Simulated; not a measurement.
# CHGe+ (triplet): one geometry, many settings

Aim: run CHGe+ (triplet) at one geometry under a spread of methods and options, and see what each costs and gives.

Program: an electronic-structure code, Gaussian basis. Level of theory: the settings change from run to run. These are calculated values, not measurements.

21 further runs of the same task are left out: 9 that didn't finish, 12 set aside as unsound or not needed.

## Step 1: The system

The geometry is a PBE0/def2-TZVP stationary point (not a proven minimum) of the parent state, kept for this charge and spin. No spin-orbit coupling is included. The filled d shell of Ge may be among the frozen orbitals whatever the setting's name suggests; the logs give the count.

3 atoms, charge 1, spin multiplicity 3.

Atoms are counted from 1 here; the program's logs count them from 0.

Bond lengths: Ge1–C2 1.987 Å, C2–H3 1.097 Å. Angles: Ge1–C2–H3 132.1°.

Geometry (Å):

```xyz
3
CHGe
Ge    0.0000    0.0140    0.3105
C     0.0000   -0.1369   -1.6710
H     0.0000    0.6198   -2.4658
```

## Step 2: NEVPT2(6,5)/STO-3G

Input file in.yaml:

```yaml
crystal:
  periodic: [false, false, false]
  atoms:
    - {symbol: Ge, position_ang: [0.000000, 0.014036, 0.310508]}
    - {symbol: C, position_ang: [0.000000, -0.136900, -1.670999]}
    - {symbol: H, position_ang: [0.000000, 0.619772, -2.465821]}
basis:
  gaussian: {orbitals: STO-3G}
total_charge: 1
magnetization: {spin_polarized: false, initial_magnetization: 2}
correlation: {method: sc_nevpt2, electrons: outside_noble_gas, active_space: {window: {electrons: 6, orbitals: 5}}}
scf: {lower_state_search: full}
output: {forces: true}
```

Launch:

```sh
$ dft run in.yaml --threads 1 --pin off --events-out ev --progress --plain --max-ram 2393MiB
```

What it wrote, shortened:

```text
Functional definition: HF
  name "HF"
  cite "Fock, Z. Phys. 61, 126 (1930) doi:10.1007/BF01340294"
  parent pbe
[...]
248 factors; integrals over basis functions are off by at most 2.8e-5 eV
[...]
mean field -56855.32814160 eV, -2089.3947712781 hartree, gradient 7.0e-6 eV, S^2 2.000000; 6 other end points of the search recorded, 0 dependent functions left out
reference -56855.32814160 eV, -2089.3947712781 hartree; 20, 18 occupied and 4, 6 virtual orbitals, 248 factors
state -56855.88546094 eV, -2089.4152523862 hartree
state -56855.88546094 eV, -2089.4152523862 hartree; corrected -56856.90296373 eV, -2089.4526449242 hartree
state -56855.84888883 eV, -2089.4139083861 hartree
state -56855.84888883 eV, -2089.4139083861 hartree; corrected -56856.98635623 eV, -2089.4557095417 hartree
state -56855.84888883 eV, -2089.4139083861 hartree; corrected -56856.98635623 eV, -2089.4557095417 hartree
state -56855.82451464 eV, -2089.4130126510 hartree
state -56855.82451464 eV, -2089.4130126510 hartree; corrected -56856.89605200 eV, -2089.4523909226 hartree
state -56855.84888883 eV, -2089.4139083861 hartree; corrected -56856.98635623 eV, -2089.4557095417 hartree
[...]
WARN: the results are in doubt because another end's mean lies 0.037 eV lower, and its corrected mean 0.083 eV higher
Total energy: -56856.98635623 eV, -2089.4557095417 hartree
Atom 0 at     0.000000     0.014036     0.310508 Å, force     0.000000    -0.396836    -3.268594 eV/Å
Atom 1 at     0.000000    -0.136900    -1.670999 Å, force     0.000000     0.196083     3.866662 eV/Å
Atom 2 at     0.000000     0.619772    -2.465821 Å, force    -0.000000     0.200753    -0.598067 eV/Å
Dipole moment:     0.000000     0.058715    -0.128383 e Å
In doubt: another end's mean lies 0.037 eV lower, and its corrected mean 0.083 eV higher
```

It took 0.99 s on 1 thread of Arm Neoverse V2, shared host.

From the report: 48 determinants; active occupations 1.99, 1.93, 1.00, 1.00, 0.08. The program marks this result as in doubt; its last lines say why.

## Step 3: CASCI(2,4)/cc-pVDZ

Input file in.yaml:

```yaml
crystal:
  periodic: [false, false, false]
  atoms:
    - {symbol: Ge, position_ang: [0.000000, 0.014036, 0.310508]}
    - {symbol: C, position_ang: [0.000000, -0.136900, -1.670999]}
    - {symbol: H, position_ang: [0.000000, 0.619772, -2.465821]}
basis:
  gaussian: {orbitals: cc-pVDZ}
total_charge: 1
magnetization: {spin_polarized: false, initial_magnetization: 2}
correlation: {active_space: {window: {electrons: 2, orbitals: 4}, fixed_orbitals: true, states: [{multiplicity: 3, weights: [0.5, 0.5]}], root: 1}}
scf: {lower_state_search: off}
output: {forces: true}
```

The command is unchanged.

What it wrote, shortened:

```text
Functional definition: HF
  name "HF"
  cite "Fock, Z. Phys. 61, 126 (1930) doi:10.1007/BF01340294"
  parent pbe
[...]
866 factors; integrals over basis functions are off by at most 1.7e-7 eV
[...]
mean field -57508.55322938 eV, -2113.4003504823 hartree, gradient 3.2e-6 eV, S^2 2.000000; 0 other end points of the search recorded, 0 dependent functions left out
reference -57508.55322938 eV, -2113.4003504823 hartree; 20, 18 occupied and 26, 28 virtual orbitals, 866 factors
state -57508.58075935 eV, -2113.4013621900 hartree
state -57504.08931960 eV, -2113.2363048237 hartree
[...]
Total energy: -57504.08931960 eV, -2113.2363048237 hartree
Atom 0 at     0.000000     0.014036     0.310508 Å, force    -0.000000    -0.103015     2.531361 eV/Å
Atom 1 at     0.000000    -0.136900    -1.670999 Å, force     0.000000     0.273317    -1.935544 eV/Å
Atom 2 at     0.000000     0.619772    -2.465821 Å, force    -0.000000    -0.170302    -0.595817 eV/Å
Dipole moment:     0.000000     0.074733    -1.177952 e Å
Checks for a lower state left out: starts, cluster_reference, orbital_swaps, neighbouring_geometries, increment
```

Wall time 1.7 s (1 thread of Arm Neoverse V2, shared host).

From the report: 8 determinants; active occupations (of the averaged states) 1.00, 0.50, 0.50, 0.00.

## Step 4: CASCI(4,5)/cc-pVDZ

Edit in.yaml of step 3 so:

```diff
@@ -10,4 +10,4 @@
 magnetization: {spin_polarized: false, initial_magnetization: 2}
-correlation: {active_space: {window: {electrons: 2, orbitals: 4}, fixed_orbitals: true, states: [{multiplicity: 3, weights: [0.5, 0.5]}], root: 1}}
-scf: {lower_state_search: off}
+correlation: {active_space: {window: {electrons: 4, orbitals: 5}, fixed_orbitals: true}}
+accuracy: high
 output: {forces: true}
```

The command is unchanged.

What it wrote, shortened:

```text
Functional definition: HF
  name "HF"
  cite "Fock, Z. Phys. 61, 126 (1930) doi:10.1007/BF01340294"
  parent pbe
[...]
910 factors; integrals over basis functions are off by at most 4.4e-9 eV
[...]
mean field -57508.55322955 eV, -2113.4003504884 hartree, gradient 2.5e-8 eV, S^2 2.000000; 6 other end points of the search recorded, 0 dependent functions left out
reference -57508.55322955 eV, -2113.4003504884 hartree; 20, 18 occupied and 26, 28 virtual orbitals, 910 factors
state -57508.80999577 eV, -2113.4097864731 hartree
[...]
Total energy: -57508.80999577 eV, -2113.4097864731 hartree
Atom 0 at     0.000000     0.014036     0.310508 Å, force    -0.000000    -0.410969    -2.085437 eV/Å
Atom 1 at     0.000000    -0.136900    -1.670999 Å, force    -0.000000     1.070827     2.052531 eV/Å
Atom 2 at     0.000000     0.619772    -2.465821 Å, force     0.000000    -0.659858     0.032906 eV/Å
Dipole moment:    -0.000000     0.134827    -0.036612 e Å
```

Wall time 2.9 s (1 thread of Arm Neoverse V2, shared host).

From the report: 48 determinants; active occupations 1.96, 1.00, 0.99, 0.03, 0.02.

## Step 5: HF/cc-pVDZ

Edit in.yaml of step 4 so:

```diff
@@ -10,4 +10,4 @@
 magnetization: {spin_polarized: false, initial_magnetization: 2}
-correlation: {active_space: {window: {electrons: 4, orbitals: 5}, fixed_orbitals: true}}
+hamiltonian: {xc: hf}
 accuracy: high
-output: {forces: true}
+output: {orbitals: {seedname: orbitals}}
```

Same command.

What it wrote:

```text
Functional definition: HF
  name "HF"
  cite "Fock, Z. Phys. 61, 126 (1930) doi:10.1007/BF01340294"
  parent pbe
  exchange = exact_x
  correlation = 0
910 factors; integrals over basis functions are off by at most 4.4e-9 eV
mean field evaluation 1: about -57504.1530 eV, gradient 2.7e1 eV
mean field evaluation 2: about -57504.1581 eV, gradient 2.7e1 eV
mean field evaluation 4: about -57507.9360 eV, gradient 3.4e0 eV
mean field evaluation 8: about -57508.5518 eV, gradient 3.2e-1 eV
mean field evaluation 16: about -57508.5532 eV, gradient 2.5e-8 eV
mean field evaluation 32: about -57504.8475 eV, gradient 1.2e0 eV
mean field evaluation 64: about -57504.1583 eV, gradient 2.7e1 eV
mean field -57508.55322955 eV, -2113.4003504884 hartree, gradient 2.5e-8 eV, S^2 2.000000; 0 other end points of the search recorded, 0 dependent functions left out
reference -57508.55322955 eV, -2113.4003504884 hartree; 20, 18 occupied and 26, 28 virtual orbitals, 910 factors
Total energy: -57508.55322955 eV, -2113.4003504884 hartree
```

Run time: 1.1 s. Hardware: 1 thread of Arm Neoverse V2, shared host.

## Step 6: NEVPT4(SD)(6,7)/STO-3G

Input file in.yaml:

```yaml
crystal:
  periodic: [false, false, false]
  atoms:
    - {symbol: Ge, position_ang: [0.000000, 0.014036, 0.310508]}
    - {symbol: C, position_ang: [0.000000, -0.136900, -1.670999]}
    - {symbol: H, position_ang: [0.000000, 0.619772, -2.465821]}
basis:
  gaussian: {orbitals: STO-3G}
total_charge: 1
magnetization: {spin_polarized: false, initial_magnetization: 2}
correlation: {method: fic_nevpt4_sd, electrons: outside_noble_gas, active_space: {window: {electrons: 6, orbitals: 7}, states: [{multiplicity: 3, weights: [0.5, 1, 1]}], root: 0}}
scf: {lower_state_search: full}
```

Launched as before.

What it wrote, shortened:

```text
Functional definition: HF
  name "HF"
  cite "Fock, Z. Phys. 61, 126 (1930) doi:10.1007/BF01340294"
  parent pbe
[...]
306 factors; integrals over basis functions are off by at most 4.1e-8 eV
[...]
mean field -56855.32827399 eV, -2089.3947761434 hartree, gradient 1.5e-6 eV, S^2 2.000000; 6 other end points of the search recorded, 0 dependent functions left out
reference -56855.32827399 eV, -2089.3947761434 hartree; 20, 18 occupied and 4, 6 virtual orbitals, 306 factors
state -56857.00967992 eV, -2089.4565666718 hartree
state -56854.85095255 eV, -2089.3772349041 hartree
state -56854.83112969 eV, -2089.3765064275 hartree
state -56857.00967992 eV, -2089.4565666718 hartree; corrected -56857.76245566 eV, -2089.4842306700 hartree
state -56854.85095255 eV, -2089.3772349041 hartree; corrected -56855.56056771 eV, -2089.4033127803 hartree
state -56854.83112969 eV, -2089.3765064275 hartree; corrected -56855.55071311 eV, -2089.4029506305 hartree
Total energy: -56857.76245566 eV, -2089.4842306700 hartree
```

It took 2.4 s on 1 thread of Arm Neoverse V2, shared host.

From the report: 600 determinants; active occupations (of the averaged states) 1.94, 1.28, 1.19, 1.09, 0.23, 0.22, 0.04.

## Step 7: BCCD(T)/def2-mTZVP

Input file in.yaml:

```yaml
crystal:
  periodic: [false, false, false]
  atoms:
    - {symbol: Ge, position_ang: [0.000000, 0.014036, 0.310508]}
    - {symbol: C, position_ang: [0.000000, -0.136900, -1.670999]}
    - {symbol: H, position_ang: [0.000000, 0.619772, -2.465821]}
basis:
  gaussian: {orbitals: def2-mTZVP}
total_charge: 1
magnetization: {spin_polarized: true, initial_magnetization: 2}
hamiltonian: {xc: {name: PBE}}
correlation: {method: bccd_t, electrons: outside_noble_gas}
scf: {lower_state_search: full}
output: {forces: true}
```

Same command.

What it wrote, shortened:

```text
Functional definition: PBE
  name "PBE"
  cite "Perdew, Burke & Ernzerhof, Phys. Rev. Lett. 77, 3865 (1996) doi:10.1103/PhysRevLett.77.3865"
  parent pbe
[...]
548 factors; integrals over basis functions are off by at most 1.2e-3 eV
[...]
mean field -57549.42160919 eV, -2114.9022357388 hartree, gradient 2.3e-6 eV, S^2 2.013695; 8 other end points of the search recorded, 0 dependent functions left out
15 core orbitals not correlated: weight in the atoms' cores, before any rotation towards them, 0.999 or more for the frozen orbitals, at most 0.000 for the correlated occupied ones
reference -57508.65696003 eV, -2113.4041625135 hartree; 5, 3 occupied and 38, 40 virtual orbitals, 548 factors
second order -4.25627511 eV of doubles, -0.39398466 eV of singles
cycle   1  -4.88814180 eV  change   -2.4e-1 eV  update   7.5e-2
[...]
cycle  16  -5.13130552 eV  change    4.4e-7 eV  update   1.4e-6
perturbative correction -0.19114889 eV, -0.0070245921 hartree
[...]
Total energy: -57513.97941444 eV, -2113.5997591054 hartree
Atom 0 at     0.000000     0.014036     0.310508 Å, force    -0.000000    -0.380399    -1.345787 eV/Å
Atom 1 at     0.000000    -0.136900    -1.670999 Å, force    -0.000000     0.790637     1.642569 eV/Å
Atom 2 at     0.000000     0.619772    -2.465821 Å, force     0.000000    -0.410238    -0.296783 eV/Å
Dipole moment:     0.000000     0.143680    -0.119367 e Å
```

Run time: 10 s. Hardware: 1 thread of Arm Neoverse V2, shared host.

From the report: ⟨S²⟩ of the determinant 2.014 (pure triplet: 2.00); correlation -5.3225 eV; largest double amplitude 0.06.

## Step 8: CCSD(T) on ROHF/def2-SVP

Input file in.yaml:

```yaml
crystal:
  periodic: [false, false, false]
  atoms:
    - {symbol: Ge, position_ang: [0.000000, 0.014036, 0.310508]}
    - {symbol: C, position_ang: [0.000000, -0.136900, -1.670999]}
    - {symbol: H, position_ang: [0.000000, 0.619772, -2.465821]}
basis:
  gaussian: {orbitals: def2-SVP}
total_charge: 1
magnetization: {spin_polarized: false, initial_magnetization: 2}
correlation: {method: ccsd_t, electrons: outside_noble_gas}
```

Launched as before.

What it wrote, shortened:

```text
Functional definition: HF
  name "HF"
  cite "Fock, Z. Phys. 61, 126 (1930) doi:10.1007/BF01340294"
  parent pbe
[...]
514 factors; integrals over basis functions are off by at most 5.0e-4 eV
[...]
mean field -57501.27375364 eV, -2113.1328346830 hartree, gradient 2.0e-6 eV, S^2 2.000000; 8 other end points of the search recorded, 0 dependent functions left out
[...]
determinant -57501.27375364 eV, -2113.1328346830 hartree, with singles and doubles -57505.96932384 eV, -2113.3053937052 hartree
determinant -57498.48133933 eV, -2113.0302153500 hartree, with singles and doubles -57502.83176622 eV, -2113.1900905894 hartree
determinant -57498.01892730 eV, -2113.0132220214 hartree, with singles and doubles -57502.64438868 eV, -2113.1832045918 hartree
determinant -57497.61848136 eV, -2112.9985059043 hartree, with singles and doubles -57503.32664906 eV, -2113.2082771984 hartree
15 core orbitals not correlated: weight in the atoms' cores, before any rotation towards them, 0.999 or more for the frozen orbitals, at most 0.000 for the correlated occupied ones
reference -57501.27375364 eV, -2113.1328346830 hartree; 5, 3 occupied and 31, 33 virtual orbitals, 514 factors
second order -3.71667978 eV of doubles, -0.08899724 eV of singles
cycle   1  -4.69610605 eV  change   -5.4e-4 eV  update   3.0e-3
[...]
cycle   9  -4.70010439 eV  change    3.6e-7 eV  update   9.1e-6
perturbative correction -0.15524203 eV, -0.0057050395 hartree
Total energy: -57506.12910006 eV, -2113.3112653729 hartree
```

Wall time 3.8 s (1 thread of Arm Neoverse V2, shared host).

From the report: correlation -4.8553 eV; T1 0.049; largest double amplitude 0.06.

## Step 9: BCCD(T) on UHF/cc-pVDZ

Input file in.yaml:

```yaml
crystal:
  periodic: [false, false, false]
  atoms:
    - {symbol: Ge, position_ang: [0.000000, 0.014036, 0.310508]}
    - {symbol: C, position_ang: [0.000000, -0.136900, -1.670999]}
    - {symbol: H, position_ang: [0.000000, 0.619772, -2.465821]}
basis:
  gaussian: {orbitals: cc-pVDZ}
total_charge: 1
magnetization: {spin_polarized: true, initial_magnetization: 2}
correlation: {method: bccd_t, electrons: valence}
scf: {lower_state_search: full}
output: {forces: true}
```

Same command.

What it wrote, shortened:

```text
Functional definition: HF
  name "HF"
  cite "Fock, Z. Phys. 61, 126 (1930) doi:10.1007/BF01340294"
  parent pbe
[...]
506 factors; integrals over basis functions are off by at most 6.6e-4 eV
[...]
mean field -57508.77088681 eV, -2113.4083492454 hartree, gradient 9.7e-6 eV, S^2 2.103592; 17 other end points of the search recorded, 0 dependent functions left out
determinant -57508.77088681 eV, -2113.4083492454 hartree, with singles and doubles -57513.73811515 eV, -2113.5908915200 hartree
determinant -57506.35611031 eV, -2113.3196078456 hartree, with singles and doubles -57511.04910249 eV, -2113.4920721272 hartree
determinant -57506.30581385 eV, -2113.3177594847 hartree, with singles and doubles -57510.86303781 eV, -2113.4852343765 hartree
determinant -57506.00791328 eV, -2113.3068118411 hartree, with singles and doubles -57510.66216507 eV, -2113.4778524392 hartree
[...]
10 core orbitals not correlated: weight in the atoms' cores, before any rotation towards them, 1.000 or more for the frozen orbitals, at most 0.000 for the correlated occupied ones
reference -57508.77088681 eV, -2113.4083492454 hartree; 10, 8 occupied and 26, 28 virtual orbitals, 506 factors
second order -4.02988242 eV of doubles, -0.00000000 eV of singles
cycle   1  -4.95725012 eV  change    1.0e-2 eV  update   1.4e-2
[...]
cycle  15  -4.95149062 eV  change   -2.9e-7 eV  update   6.7e-7
perturbative correction -0.19694544 eV, -0.0072376116 hartree
[...]
Total energy: -57513.91932288 eV, -2113.5975507812 hartree
Atom 0 at     0.000000     0.014036     0.310508 Å, force     0.000000    -0.370954    -1.277004 eV/Å
Atom 1 at     0.000000    -0.136900    -1.670999 Å, force    -0.000000     0.406549     1.956310 eV/Å
Atom 2 at     0.000000     0.619772    -2.465821 Å, force     0.000000    -0.035595    -0.679306 eV/Å
Dipole moment:    -0.000000     0.129208    -0.125146 e Å
```

Wall time 11 s (1 thread of Arm Neoverse V2, shared host).

From the report: ⟨S²⟩ of the determinant 2.104 (pure triplet: 2.00); correlation -5.1484 eV; largest double amplitude 0.06.

## Step 10: CCSD(T) on UHF/aug-cc-pVDZ

Input file in.yaml:

```yaml
crystal:
  periodic: [false, false, false]
  atoms:
    - {symbol: Ge, position_ang: [0.000000, 0.014036, 0.310508]}
    - {symbol: C, position_ang: [0.000000, -0.136900, -1.670999]}
    - {symbol: H, position_ang: [0.000000, 0.619772, -2.465821]}
basis:
  gaussian: {orbitals: aug-cc-pVDZ}
total_charge: 1
magnetization: {spin_polarized: true, initial_magnetization: 2}
correlation: {method: ccsd_t, electrons: outside_noble_gas}
```

Launched as before.

What it wrote, shortened:

```text
Functional definition: HF
  name "HF"
  cite "Fock, Z. Phys. 61, 126 (1930) doi:10.1007/BF01340294"
  parent pbe
[...]
734 factors; integrals over basis functions are off by at most 5.4e-4 eV
[...]
mean field -57508.84666683 eV, -2113.4111341095 hartree, gradient 6.2e-6 eV, S^2 2.105673; 8 other end points of the search recorded, 0 dependent functions left out
determinant -57508.84666683 eV, -2113.4111341095 hartree, with singles and doubles -57513.49940884 eV, -2113.5821192247 hartree
determinant -57506.43631720 eV, -2113.3225553945 hartree, with singles and doubles -57510.80258695 eV, -2113.4830128482 hartree
determinant -57506.39362762 eV, -2113.3209865816 hartree, with singles and doubles -57510.62586017 eV, -2113.4765182588 hartree
determinant -57506.08358862 eV, -2113.3095928582 hartree, with singles and doubles -57510.39692428 eV, -2113.4681050200 hartree
determinant -57505.86405961 eV, -2113.3015253161 hartree, with singles and doubles -57510.07154842 eV, -2113.4561476777 hartree
15 core orbitals not correlated: weight in the atoms' cores, before any rotation towards them, 1.000 or more for the frozen orbitals, at most 0.000 for the correlated occupied ones
reference -57508.84666683 eV, -2113.4111341095 hartree; 5, 3 occupied and 48, 50 virtual orbitals, 734 factors
second order -3.72004828 eV of doubles, -0.00000000 eV of singles
cycle   1  -4.64534850 eV  change   -1.2e-1 eV  update   1.7e-2
[...]
cycle  12  -4.66170569 eV  change    1.8e-6 eV  update   4.2e-6
perturbative correction -0.16480165 eV, -0.0060563488 hartree
Total energy: -57513.67317417 eV, -2113.5885049827 hartree
```

Run time: 7 s. Hardware: 1 thread of Arm Neoverse V2, shared host.

From the report: ⟨S²⟩ of the determinant 2.106 (pure triplet: 2.00); correlation -4.8265 eV; T1 0.041; largest double amplitude 0.06.

## Step 11: The runs in one table

Where basis and cores are those of an earlier UCCSDT(Q)/cc-pVDZ run (-57513.5192 eV), and the state is the same kind, the miss against it is given. † marks a result that the program doubts.

| level | correlated | functions | energy (eV) | from UCCSDT(Q) (meV) | time |
| --- | --- | --- | --- | --- | --- |
| NEVPT2(6,5)/STO-3G † | outside noble gas | 24 | -56856.9864 |  | 0.99 s |
| CASCI(2,4)/cc-pVDZ (excited root 1 of an average) |  | 46 | -57504.0893 |  | 1.7 s |
| CASCI(4,5)/cc-pVDZ |  | 46 | -57508.8100 | 4709.2 | 2.9 s |
| HF/cc-pVDZ |  | 46 | -57508.5532 | 4965.9 | 1.1 s |
| NEVPT4(SD)(6,7)/STO-3G (lowest root of an average) | outside noble gas | 24 | -56857.7625 |  | 2.4 s |
| BCCD(T)/def2-mTZVP (on PBE orbitals) | outside noble gas | 58 | -57513.9794 |  | 10 s |
| CCSD(T) on ROHF/def2-SVP | outside noble gas | 51 | -57506.1291 |  | 3.8 s |
| BCCD(T) on UHF/cc-pVDZ | valence | 46 | -57513.9193 |  | 11 s |
| CCSD(T) on UHF/aug-cc-pVDZ | outside noble gas | 68 | -57513.6732 |  | 7 s |

## Step 12: Results

| quantity | value |
| --- | --- |
| runs | 9 |
| quickest | NEVPT2(6,5)/STO-3G †, 0.99 s |
| slowest | BCCD(T) on UHF/cc-pVDZ, 11 s |

What this shows: Total energies in different bases, with other cores or another treatment of relativity can't be set against each other. BCCD(T) on UHF/cc-pVDZ took 11 times as long as NEVPT2(6,5)/STO-3G †; the jobs differ in more than the method. Hartree-Fock, CASSCF and CASCI lack dynamic correlation by design.
